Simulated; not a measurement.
# SnPPt5: a trial structure relaxed, part 3 of 4

Aim: relax SnPPt5 from this start, structure listed in a database for this formula (P4/mmm, No. 123), and see where it ends.

DFT r2SCAN, scalar-relativistic, plane waves, PAW. Earlier steps stand in the parts before.

## 4. Relaxing cell and atoms

File input.yaml:

```yaml
crystal:
  lattice:
    - [3.9646479332, 0.0, 0.0]
    - [0.0, 3.9646479332, 0.0]
    - [0.0, 0.0, 7.0690516444]
  atoms:
    - { symbol: Sn, position: [0.0, 0.0, 0.0] }
    - { symbol: P, position: [0.5, 0.5, 0.5] }
    - { symbol: Pt, position: [0.5, 0.5, 0.0] }
    - { symbol: Pt, position: [0.5, 0.0, 0.7020408823] }
    - { symbol: Pt, position: [0.0, 0.5, 0.7020408823] }
    - { symbol: Pt, position: [0.5, 0.0, 0.2979591177] }
    - { symbol: Pt, position: [0.0, 0.5, 0.2979591177] }
basis:
  ecutwfc: 500
kpoints:
  mp_grid: { grid: [10, 10, 6] }
hamiltonian:
  xc: r2scan
scf:
  occupations: { method: gaussian, width: 0.1 }
output:
  forces: true
  stress: true
  eigenvalues: true
  write_density: true
  write_potential: true
  elf: true
  volumetric_format: npy
relax:
  adjacent_minimum: "off"
  f_tol: 0.01
  max_steps: 80
  cell: { stress_tol: 0.05 }
```

Launch:

```sh
$ dft run input.yaml --threads 1 --pin off --max-ram 2560MiB --backend cpu --events-out ev --progress --plain --runs-dir out
```

The log of the run:

```text
Warning: RAYON_NUM_THREADS=1 ignored (pool sized by the plan → 1); use --threads N
[... 11 set-up lines as earlier in the session ...]
Crystal: 7 atoms, lattice volume = 111.114 Å³
Basis set: ecut = 500 eV, 2809 PW (Γ), exchange–correlation on 120×120×216 points (64 copies of the dense FFT grid, shifted against one another)
Bands: 66, of which v1, the nominal top of the filled ones, is band 55 counted from 1 (54 counted from 0)
[... 1 set-up line as earlier in the session ...]
Space group: P4/mmm (ITA 123), of the structure as read, at distance tolerance 4.8e-5 Å
k-points: 84 of 600
[... 13 set-up lines as earlier in the session ...]
SCF iter   1: F=—  HF=-69484.634073 eV  |F-HF|=—  |Δ(HF+E_count)|=         —  Δρ=1.39e-2  dr2=2.40e-1  dr2_τ=8.07e-2  ethr=1.77e-3  ⟨swp⟩=6.1  Hψ=21173  notcnv=0  defer=49
preconditioner: auto → Kerker (q_TF=auto, 2.720 Å⁻¹)  [metal: Δε(μ)=0.017 eV  Ē_g=11.811 eV  σ=0.100 eV  W_gap=0.09  n_scr=38 (ndim 8)  ℏωp=29.3 eV  f_vac=0.005  D(μ)=3.18/eV (n_scr^D=20)]
SCF iter   2: F=—  HF=-69484.644579 eV  |F-HF|=—  |Δ(HF+E_count)|=   1.05e-2  Δρ=5.76e-3  dr2=3.31e-2  dr2_τ=5.64e-3  ethr=2.20e-4  ⟨swp⟩=2.0  Hψ=8487  notcnv=0  defer=366
SCF iter   3: F=—  HF=-69484.644204 eV  |F-HF|=—  |Δ(HF+E_count)|=   3.74e-4  Δρ=2.00e-3  dr2=4.17e-3  dr2_τ=1.73e-4  ethr=3.03e-5  ⟨swp⟩=2.0  Hψ=7413  notcnv=0  defer=366
SCF iter   4: F=—  HF=-69484.644502 eV  |F-HF|=—  |Δ(HF+E_count)|=   2.98e-4  Δρ=4.64e-4  dr2=3.52e-4  dr2_τ=7.09e-5  ethr=3.83e-6  ⟨swp⟩=2.0  Hψ=7432  notcnv=0  defer=366
SCF iter   5: F=—  HF=-69484.644523 eV  |F-HF|=—  |Δ(HF+E_count)|=   2.10e-5  Δρ=2.11e-4  dr2=1.12e-4  dr2_τ=9.05e-6  ethr=3.23e-7  ⟨swp⟩=2.0  Hψ=7481  notcnv=0  defer=366
SCF iter   6: F=—  HF=-69484.644538 eV  |F-HF|=—  |Δ(HF+E_count)|=   1.49e-5  Δρ=4.98e-5  dr2=4.32e-6  dr2_τ=3.77e-7  ethr=1.03e-7  ⟨swp⟩=2.0  Hψ=7464  notcnv=0  defer=366
SCF iter   7: F=—  HF=-69484.644541 eV  |F-HF|=—  |Δ(HF+E_count)|=   3.79e-6  Δρ=1.62e-5  dr2=4.06e-7  dr2_τ=3.29e-8  ethr=3.96e-9  ⟨swp⟩=2.0  Hψ=8059  notcnv=0  defer=366
SCF iter   8: F=-69484.644542 eV  HF=-69484.644542 eV  |F-HF|=1.27e-8  |Δ(HF+E_count)|=   1.97e-7  Δρ=5.34e-6  dr2=6.96e-8  dr2_τ=2.50e-9  ethr=9.17e-11  ⟨swp⟩=15.4  Hψ=40969  notcnv=0
SCF 1 converged in 8 iterations: F = -69484.644542 eV  dr2 = 6.96e-8
relax step   1: F+E_penalty+E_count = -69484.64454164 eV  Δ(F+E_penalty+E_count) = +0.000e0 eV  max|allowed force component| = 1.190e-1 eV/Å  Δτ_max = 0.0000 Å  P = +0.069 GPa  Ω = 111.114 Å³  (8 SCF iters, dr2 threshold 1.00e-7 eV, accepted)
Crystal: 7 atoms, lattice volume = 111.879 Å³
Basis set: ecut = 500 eV, 2843 PW (Γ), exchange–correlation on 120×120×216 points (64 copies of the dense FFT grid, shifted against one another)
[... 2 set-up lines as earlier in the session ...]
iter 1 solved again at ethr=4.68e-6 eV; its pass at ethr=3.10e-3 eV (dr2=5.11e-3 eV) is discarded
SCF iter   1: F=—  HF=-69484.517419 eV  |F-HF|=—  |Δ(HF+E_count)|=         —  Δρ=2.39e-3  dr2=5.09e-3  dr2_τ=2.90e-1  ethr=4.68e-6  ⟨swp⟩=2.0  Hψ=27947  notcnv=0
preconditioner: auto → Kerker (q_TF=auto, 2.716 Å⁻¹)  [metal: Δε(μ)=0.014 eV  Ē_g=11.720 eV  σ=0.100 eV  W_gap=0.08  n_scr=38 (ndim 8)  ℏωp=29.2 eV  f_vac=0.005  D(μ)=3.28/eV (n_scr^D=20)]
SCF iter   2: F=—  HF=-69484.645058 eV  |F-HF|=—  |Δ(HF+E_count)|=   1.28e-1  Δρ=1.39e-3  dr2=7.97e-4  dr2_τ=1.74e-4  ethr=4.67e-6  ⟨swp⟩=2.0  Hψ=10265  notcnv=0
SCF iter   3: F=—  HF=-69484.645256 eV  |F-HF|=—  |Δ(HF+E_count)|=   1.98e-4  Δρ=8.42e-4  dr2=2.77e-4  dr2_τ=3.88e-5  ethr=7.31e-7  ⟨swp⟩=1.2  Hψ=5564  notcnv=0
SCF iter   4: F=—  HF=-69484.645408 eV  |F-HF|=—  |Δ(HF+E_count)|=   1.52e-4  Δρ=1.19e-4  dr2=3.24e-5  dr2_τ=7.54e-6  ethr=2.55e-7  ⟨swp⟩=2.0  Hψ=7915  notcnv=0
SCF iter   5: F=—  HF=-69484.645411 eV  |F-HF|=—  |Δ(HF+E_count)|=   2.92e-6  Δρ=6.52e-5  dr2=7.99e-6  dr2_τ=4.36e-7  ethr=2.97e-8  ⟨swp⟩=2.4  Hψ=7459  notcnv=0
SCF iter   6: F=—  HF=-69484.645411 eV  |F-HF|=—  |Δ(HF+E_count)|=   7.95e-9  Δρ=3.41e-5  dr2=3.60e-6  dr2_τ=1.03e-7  ethr=7.33e-9  ⟨swp⟩=1.1  Hψ=5552  notcnv=0
SCF iter   7: F=-69484.645410 eV  HF=-69484.645411 eV  |F-HF|=4.23e-7  |Δ(HF+E_count)|=   4.32e-7  Δρ=1.71e-5  dr2=6.67e-7  dr2_τ=1.17e-8  ethr=6.42e-10  ⟨swp⟩=9.6  Hψ=39810  notcnv=0
SCF 2 converged in 7 iterations: F = -69484.645410 eV  dr2 = 6.67e-7
relax step   2: F+E_penalty+E_count = -69484.64541034 eV  Δ(F+E_penalty+E_count) = -8.687e-4 eV  max|allowed force component| = 4.610e-2 eV/Å  Δτ_max = 0.0182 Å  P = -1.170 GPa  Ω = 111.879 Å³  energy of the carried Pulay correction = -2.759e-4 eV  (7 SCF iters, dr2 threshold 7.00e-7 eV, accepted)
Crystal: 7 atoms, lattice volume = 111.005 Å³
Basis set: ecut = 500 eV, 2801 PW (Γ), exchange–correlation on 120×120×216 points (64 copies of the dense FFT grid, shifted against one another)
iter 1 solved again at ethr=1.66e-6 eV; its pass at ethr=3.10e-3 eV (dr2=1.81e-3 eV) is discarded
SCF iter   1: F=—  HF=-69484.632973 eV  |F-HF|=—  |Δ(HF+E_count)|=         —  Δρ=1.00e-3  dr2=1.48e-3  dr2_τ=2.00e-2  ethr=1.66e-6  ⟨swp⟩=2.4  Hψ=22739  notcnv=0
preconditioner: auto → Kerker (q_TF=auto, 2.720 Å⁻¹)  [metal: Δε(μ)=0.023 eV  Ē_g=11.796 eV  σ=0.100 eV  W_gap=0.13  n_scr=38 (ndim 8)  ℏωp=29.3 eV  f_vac=0.005  D(μ)=3.30/eV (n_scr^D=20)]
SCF iter   2: F=—  HF=-69484.648287 eV  |F-HF|=—  |Δ(HF+E_count)|=   1.53e-2  Δρ=4.13e-4  dr2=1.11e-4  dr2_τ=6.15e-5  ethr=1.36e-6  ⟨swp⟩=2.0  Hψ=9687  notcnv=0
SCF iter   3: F=—  HF=-69484.648319 eV  |F-HF|=—  |Δ(HF+E_count)|=   3.23e-5  Δρ=2.45e-4  dr2=4.84e-5  dr2_τ=3.63e-6  ethr=1.02e-7  ⟨swp⟩=1.1  Hψ=5553  notcnv=0
SCF iter   4: F=—  HF=-69484.648327 eV  |F-HF|=—  |Δ(HF+E_count)|=   7.82e-6  Δρ=5.41e-5  dr2=1.11e-5  dr2_τ=9.36e-7  ethr=4.44e-8  ⟨swp⟩=2.1  Hψ=8151  notcnv=0
SCF iter   5: F=—  HF=-69484.648327 eV  |F-HF|=—  |Δ(HF+E_count)|=   3.71e-7  Δρ=3.39e-5  dr2=3.50e-6  dr2_τ=1.46e-7  ethr=1.01e-8  ⟨swp⟩=1.0  Hψ=5546  notcnv=0
SCF iter   6: F=-69484.648326 eV  HF=-69484.648326 eV  |F-HF|=2.29e-7  |Δ(HF+E_count)|=   3.70e-7  Δρ=8.45e-6  dr2=3.50e-7  dr2_τ=1.06e-8  ethr=6.42e-10  ⟨swp⟩=10.4  Hψ=41425  notcnv=0
SCF 3 converged in 6 iterations: F = -69484.648326 eV  dr2 = 3.50e-7
relax step   3: F+E_penalty+E_count = -69484.64832610 eV  Δ(F+E_penalty+E_count) = -2.916e-3 eV  max|allowed force component| = 3.596e-2 eV/Å  Δτ_max = 0.0032 Å  P = +0.486 GPa  Ω = 111.005 Å³  energy of the carried Pulay correction = +3.962e-5 eV  (6 SCF iters, dr2 threshold 7.00e-7 eV, accepted)
Crystal: 7 atoms, lattice volume = 111.234 Å³
iter 1 solved again at ethr=1.70e-7 eV; its pass at ethr=3.10e-3 eV (dr2=1.85e-4 eV) is discarded
SCF iter   1: F=—  HF=-69484.645983 eV  |F-HF|=—  |Δ(HF+E_count)|=         —  Δρ=4.13e-4  dr2=1.71e-4  dr2_τ=6.09e-3  ethr=1.70e-7  ⟨swp⟩=2.3  Hψ=22350  notcnv=0
preconditioner: auto → Kerker (q_TF=auto, 2.719 Å⁻¹)  [metal: Δε(μ)=0.024 eV  Ē_g=11.771 eV  σ=0.100 eV  W_gap=0.13  n_scr=38 (ndim 8)  ℏωp=29.2 eV  f_vac=0.005  D(μ)=3.30/eV (n_scr^D=20)]
SCF iter   2: F=—  HF=-69484.648774 eV  |F-HF|=—  |Δ(HF+E_count)|=   2.79e-3  Δρ=2.10e-4  dr2=2.73e-5  dr2_τ=7.36e-6  ethr=1.57e-7  ⟨swp⟩=2.0  Hψ=10136  notcnv=0
SCF iter   3: F=—  HF=-69484.648775 eV  |F-HF|=—  |Δ(HF+E_count)|=   6.79e-7  Δρ=1.21e-4  dr2=9.54e-6  dr2_τ=8.69e-7  ethr=2.50e-8  ⟨swp⟩=2.0  Hψ=5791  notcnv=0
SCF iter   4: F=-69484.648776 eV  HF=-69484.648776 eV  |F-HF|=8.24e-8  |Δ(HF+E_count)|=   7.19e-7  Δρ=1.31e-5  dr2=2.88e-7  dr2_τ=2.94e-8  ethr=5.59e-10  ⟨swp⟩=9.1  Hψ=42226  notcnv=0
SCF 4 converged in 4 iterations: F = -69484.648776 eV  dr2 = 2.88e-7
relax step   4: F+E_penalty+E_count = -69484.64877561 eV  Δ(F+E_penalty+E_count) = -4.495e-4 eV  max|allowed force component| = 1.895e-3 eV/Å  Δτ_max = 0.0026 Å  P = -0.006 GPa  Ω = 111.234 Å³  energy of the carried Pulay correction = -4.327e-5 eV  (4 SCF iters, dr2 threshold 6.10e-7 eV, accepted)
[... 1 set-up line as earlier in the session ...]
iter 1 solved again at ethr=1.65e-7 eV; its pass at ethr=3.10e-3 eV (dr2=1.80e-4 eV) is discarded
SCF iter   1: F=—  HF=-69484.648778 eV  |F-HF|=—  |Δ(HF+E_count)|=         —  Δρ=7.43e-5  dr2=4.25e-7  dr2_τ=2.57e-7  ethr=1.65e-7  ⟨swp⟩=3.9  Hψ=36074  notcnv=0
preconditioner: auto → Kerker (q_TF=auto, 2.719 Å⁻¹)  [metal: Δε(μ)=0.023 eV  Ē_g=11.772 eV  σ=0.100 eV  W_gap=0.13  n_scr=38 (ndim 8)  ℏωp=29.2 eV  f_vac=0.005  D(μ)=3.30/eV (n_scr^D=20)]
SCF iter   2: F=—  HF=-69484.648809 eV  |F-HF|=—  |Δ(HF+E_count)|=   3.04e-5  Δρ=3.80e-5  dr2=2.08e-7  dr2_τ=4.88e-7  ethr=3.90e-10  ⟨swp⟩=2.3  Hψ=8502  notcnv=0
SCF iter   3: F=—  HF=-69484.648818 eV  |F-HF|=—  |Δ(HF+E_count)|=   9.82e-6  Δρ=4.26e-6  dr2=4.01e-8  dr2_τ=4.84e-9  ethr=1.91e-10  ⟨swp⟩=2.0  Hψ=7996  notcnv=0
SCF iter   4: F=—  HF=-69484.648818 eV  |F-HF|=—  |Δ(HF+E_count)|=   7.58e-8  Δρ=3.61e-6  dr2=1.07e-8  dr2_τ=4.15e-9  ethr=3.68e-11  ⟨swp⟩=2.0  Hψ=7831  notcnv=0
SCF iter   5: F=—  HF=-69484.648818 eV  |F-HF|=—  |Δ(HF+E_count)|=   7.92e-8  Δρ=5.65e-7  dr2=4.54e-10  dr2_τ=2.15e-11  ethr=9.82e-12  ⟨swp⟩=2.0  Hψ=7795  notcnv=0
SCF iter   6: F=-69484.648818 eV  HF=-69484.648818 eV  |F-HF|=1.46e-11  |Δ(HF+E_count)|=  2.33e-10  Δρ=1.73e-7  dr2=4.85e-11  dr2_τ=5.90e-12  ethr=1.00e-12  ⟨swp⟩=7.0  Hψ=30544  notcnv=0
SCF 5 converged in 6 iterations: F = -69484.648818 eV  dr2 = 4.85e-11
relax step   5: F+E_penalty+E_count = -69484.64881837 eV  Δ(F+E_penalty+E_count) = -4.275e-5 eV  max|allowed force component| = 1.862e-3 eV/Å  Δτ_max = 0.0000 Å  P = -0.005 GPa  Ω = 111.234 Å³  stress off target by 1.50e-2 GPa  SCF on the basis re-selected at this cell (its energy is not comparable with the rows above)  (6 SCF iters)
basis re-selected at this cell: Δ(F+E_penalty+E_count) = -4.275e-5 eV, ΔP = +0.000 GPa vs the last step (what re-selecting the basis moved, of the pressure what is left beyond the Pulay correction that the steps carried, after the strain that the cell walked since its last selection, with what the two solves' SCF thresholds leave and, on support functions, any second-order correction that the steps lacked; it is no measure of the basis error at this ecutwfc). This SCF's stress stands 1.50e-2 GPa from its target on what of the cell is left free (relax.cell.stress_tol is 5.00e-2 GPa) and its largest allowed force component is 1.86e-3 eV/Å (relax.f_tol is 1.00e-2 eV/Å): within both
SCF converged after 6 iterations
Free energy (F): -69484.648818 eV
Harris-Foulkes:  -69484.648818 eV  (|F-HF|=1.46e-11)
Internal energy: -69484.632304 eV  (E = F + TS)
E sigma→0 (E₀):  -69484.640561 eV
Entropy (-TS):   -0.016514 eV (-2.359 meV/atom)
Fermi energy:    20.451077 eV
--- Per-component energies (eV) ---
  E_band       = -937.408523
  E_kinetic    = 3461.099706
  E_local      = -9218.291475  (includes V_loc(G=0)·N_el)
  E_nonlocal   = 1010.426168
  E_hartree    = 3713.118227
  E_xc         = -1687.293137
  E_vxc        = -1864.662421  (∫ρ·V_xc dr)
  E_paw        = -52141.646744  (= ΣΔE_a)
  E_vpaw       = -1870.824153  (= ΣTr[D̂ρ^β])
  E_aug_tail   = 0.000743  (compensation charges beyond the density's cutoff)
  E_vtau       = 118.605974  (kinetic-family band-sum trace: ∫τ·v_τ [+ j·A + Jᵃ·Aᵃ] dr)
  E_ewald      = -14621.532798
  E_core_change = -0.512995  (= ΣΔE_core)
  E_smearing   = -0.016514  (= −TS)
  E_closure    = -0.000000  (closes the sum)
  Σ components = -69484.648818   (vs F -69484.648818, Δ=0.00e0)
--- Forces (eV/Å), atoms counted from 1 ---
  atom   1  Sn    -0.00000000    -0.00000000     0.00000000
  atom   2  P      0.00000000     0.00000000     0.00000000
  atom   3  Pt     0.00000000     0.00000000     0.00000000
  atom   4  Pt     0.00000000     0.00000000     0.00186176
  atom   5  Pt     0.00000000     0.00000000     0.00186176
  atom   6  Pt     0.00000000     0.00000000    -0.00186176
  atom   7  Pt     0.00000000     0.00000000    -0.00186176
  max |Σ_I F_I| component: 3.87e-29 eV/Å
--- Stress (GPa, compression-positive) ---
       -0.014981       0.000000       0.000000
        0.000000      -0.014981       0.000000
        0.000000       0.000000       0.014532
  P = ⅓ Tr σ = -0.0051 GPa (-0.051 kbar)
--- Band table (eV; the first three rows and the last of 84) ---
  k-point 0: bands = ["-80.6350", "-80.6304", "-80.6123", "-80.6079", "-80.2086", "-34.4718", "-34.4718", "-34.4561", "-34.4561", "-34.3528", "-34.3006", "-34.2591", "-34.1975", "-34.1179", "-34.1179", "-34.1092", "-34.1092", "-33.8890", "-33.8890", "-33.8412", "-2.5600", "-2.5530", "-2.5530", "-2.5356", "-2.5356", "5.7738", "9.2166", "10.6845", "12.8764", "12.8764", "13.4805", "13.9418", "13.9477", "14.1452", "14.3783", "14.4576", "14.9488", "14.9488", "16.5430", "16.5430", "16.8424", "17.0452", "17.0480", "17.2763", "17.8170", "17.8170", "18.5541", "18.5543", "18.5543", "18.5702", "18.7989", "19.0001", "19.0001", "20.1711", "20.2233", "21.8032", "21.9981", "23.7303", "23.7303", "24.6465", "24.7368", "25.2878", "25.2878", "27.1894", "27.5669", "27.7037"]
  k-point 1: bands = ["-80.6350", "-80.6305", "-80.6123", "-80.6079", "-80.2086", "-34.4710", "-34.4710", "-34.4569", "-34.4569", "-34.3559", "-34.3005", "-34.2550", "-34.1976", "-34.1178", "-34.1178", "-34.1092", "-34.1092", "-33.8890", "-33.8890", "-33.8420", "-2.5600", "-2.5530", "-2.5529", "-2.5357", "-2.5357", "5.8052", "9.0660", "10.7979", "12.8618", "12.8618", "13.3339", "13.9586", "14.0378", "14.2589", "14.3556", "14.5658", "15.0397", "15.0397", "16.5820", "16.5820", "16.6507", "16.8556", "17.0565", "17.3399", "17.5302", "17.5302", "18.2250", "18.2250", "18.5647", "18.6649", "19.0316", "19.6486", "19.6486", "20.1713", "20.2231", "21.3699", "22.2291", "23.3770", "23.3770", "24.4780", "24.7398", "25.5884", "25.5884", "27.1856", "27.3990", "27.8335"]
  k-point 2: bands = ["-80.6349", "-80.6305", "-80.6123", "-80.6079", "-80.2086", "-34.4692", "-34.4692", "-34.4588", "-34.4588", "-34.3616", "-34.3002", "-34.2476", "-34.1979", "-34.1178", "-34.1178", "-34.1093", "-34.1093", "-33.8890", "-33.8890", "-33.8438", "-2.5600", "-2.5530", "-2.5528", "-2.5357", "-2.5357", "5.8721", "8.8035", "10.9959", "12.8340", "12.8340", "13.0855", "13.9991", "14.1932", "14.3035", "14.4367", "14.8779", "15.2657", "15.2657", "16.1457", "16.5836", "16.5836", "16.6668", "17.0734", "17.1274", "17.1274", "17.5306", "17.9468", "17.9468", "18.5669", "18.6843", "19.4578", "20.1716", "20.2228", "20.5846", "20.5846", "20.8347", "22.5710", "22.6193", "22.6193", "23.8733", "24.7459", "26.1738", "26.1738", "27.1820", "27.5082", "28.1345"]
  k-point 83: bands = ["-80.6236", "-80.6236", "-80.6192", "-80.6192", "-80.2086", "-34.5801", "-34.5560", "-34.3255", "-34.3255", "-34.2961", "-34.2905", "-34.2859", "-34.2807", "-34.2323", "-34.2323", "-34.0270", "-34.0191", "-33.8844", "-33.8844", "-33.8463", "-2.5777", "-2.5463", "-2.5463", "-2.5292", "-2.4888", "7.0301", "10.8714", "11.8274", "11.8274", "13.8099", "13.8099", "13.8141", "13.9879", "14.7177", "15.0799", "15.0799", "15.4747", "15.4747", "16.0526", "16.4096", "16.4096", "16.7585", "16.7762", "16.7762", "16.9344", "16.9948", "16.9948", "17.4236", "17.5843", "17.6475", "17.8205", "18.4750", "18.8958", "19.5873", "20.6434", "20.6434", "20.6782", "20.6782", "23.4511", "24.3800", "25.3832", "25.3832", "25.4676", "25.4676", "25.8712", "28.0733"]
--- Relaxed structure (4 steps of the walk, 4 accepted, 1 SCFs on fresh bases) ---
  F+E_penalty+E_count = -69484.64881837 eV   max|allowed force component| = 1.862e-3 eV/Å   (the final SCF, on the basis selected at the relaxed cell)
  cell:  # Å, volume = 111.2340 Å³
    - [3.956861254081172, 1.9853252049407165e-34, 0.0]
    - [1.9853252049407165e-34, 3.956861254081172, 0.0]
    - [0.0, 0.0, 7.104537345457313]
  atoms:
    - { symbol: Sn, position: [-1.143958590376151e-34, 3.2421196068480474e-35, -1.4899098500598685e-19] }
    - { symbol: P, position: [0.5, 0.5, 0.49999999999999994] }
    - { symbol: Pt, position: [0.5, 0.5, -1.4899098500598685e-19] }
    - { symbol: Pt, position: [0.5, 2.3312900183021077e-35, 0.700270249857774] }
    - { symbol: Pt, position: [1.9225010243951802e-34, 0.5, 0.700270249857774] }
    - { symbol: Pt, position: [0.5, -2.0710529930032684e-35, 0.29972975014222575] }
    - { symbol: Pt, position: [1.755515599828425e-34, 0.5, 0.29972975014222575] }
```

Wall time 6.4 min (1 thread of Arm Neoverse V2, shared host); peak memory 0.93 GiB.

Relaxation path:

| step | energy from step 1 (eV/cell) | largest force component (eV/Å) | pressure (GPa) | volume (Å³) |
| --- | --- | --- | --- | --- |
| 1 | 0.0000 | 0.1190 | 0.07 | 111.11 |
| 2 | -0.0009 | 0.0461 | -1.17 | 111.88 |
| 3 | -0.0038 | 0.0360 | 0.49 | 111.01 |
| 4 | -0.0042 | 0.0019 | -0.01 | 111.23 |
| 5 | -0.0043 | 0.0019 | -0.01 | 111.23 |

Step 1 is the start. Step 5 repeats the geometry before it on a plane-wave basis chosen anew for that cell, so its energy need not be comparable with the rows above.

|  | before | after | change |
| --- | --- | --- | --- |
| a (Å) | 3.965 | 3.957 | -0.2 % |
| b (Å) | 3.965 | 3.957 | -0.2 % |
| c (Å) | 7.069 | 7.105 | +0.5 % |
| volume (Å³/atom) | 15.87 | 15.89 | +0.1 % |
| shortest distance (Å) | 2.443 | 2.437 | -0.3 % |
| space group (0.01 Å) | P4/mmm | P4/mmm | same |

Forces and stress were held to the start's 16 operations: a distortion of lower symmetry was not tested.

Density in a lattice plane of the grid's cell (edges 3.96 and 7.10 Å, at 0.500 of the third edge), which holds P and Pt.

Ten even steps from ' ' (0.03 e/Å³) to '@' (11.88 e/Å³):
```
        ..--**##**--..      
          ..::--::..        
                            
::::..                  ..::
##**--..              ..--**
@@%%==..              ..==%%
##**--..              ..--**
::::..                  ..::
                            
                            
                            
::::..                  ..::
##**--..              ..--**
@@%%==..              ..==%%
##**--..              ..--**
::::..                  ..::
                            
          ..::--::..        
        ..--**##**--..      
        ..++%%@@%%++..      
```
Columns run along the first of these edges and rows up along the second, over one cell in 14 and 20 even steps from the bottom left corner. Atoms in the plane (fractional): P at (0.50, 0.50), Pt at (0.50, 1.00), Pt at (0.00, 0.70), Pt at (0.00, 0.30).

ELF in the same plane.

Ten even steps from ' ' (0.00) to '@' (0.71):
```
..::----++%%@@@@@@%%++----::
--------==++##%%##++==------
====--------======--------==
##**++----::::::::::----++**
@@@@%%++--::......::--++%%@@
@@@@@@**----::::::----**@@@@
@@@@##++==**********==++##@@
##**++++##@@%%##%%@@##++++**
----==**@@@@--  --@@@@**==--
----==##@@**      **@@##==--
----==**@@@@--  --@@@@**==--
##**++++##@@%%##%%@@##++++**
@@@@##++==**********==++##@@
@@@@@@**----::::::----**@@@@
@@@@%%++--::......::--++%%@@
##**++----::::::::::----++**
====--------======--------==
--------==++##%%##++==------
..::----++%%@@@@@@%%++----::
....::==**@@@@@@@@@@**==::..
```
Columns run along the first of these edges and rows up along the second, over one cell in 14 and 20 even steps from the bottom left corner. Atoms in the plane (fractional): P at (0.50, 0.50), Pt at (0.50, 1.00), Pt at (0.00, 0.70), Pt at (0.00, 0.30).

Both are smooth fields of the valence electrons: close to the nuclei they are not physical.

Maxima of ELF outside the ion cores: 0.74 on the P–Pt line, 0.8 Å from P.

(Part 3 of 4 ends here.)
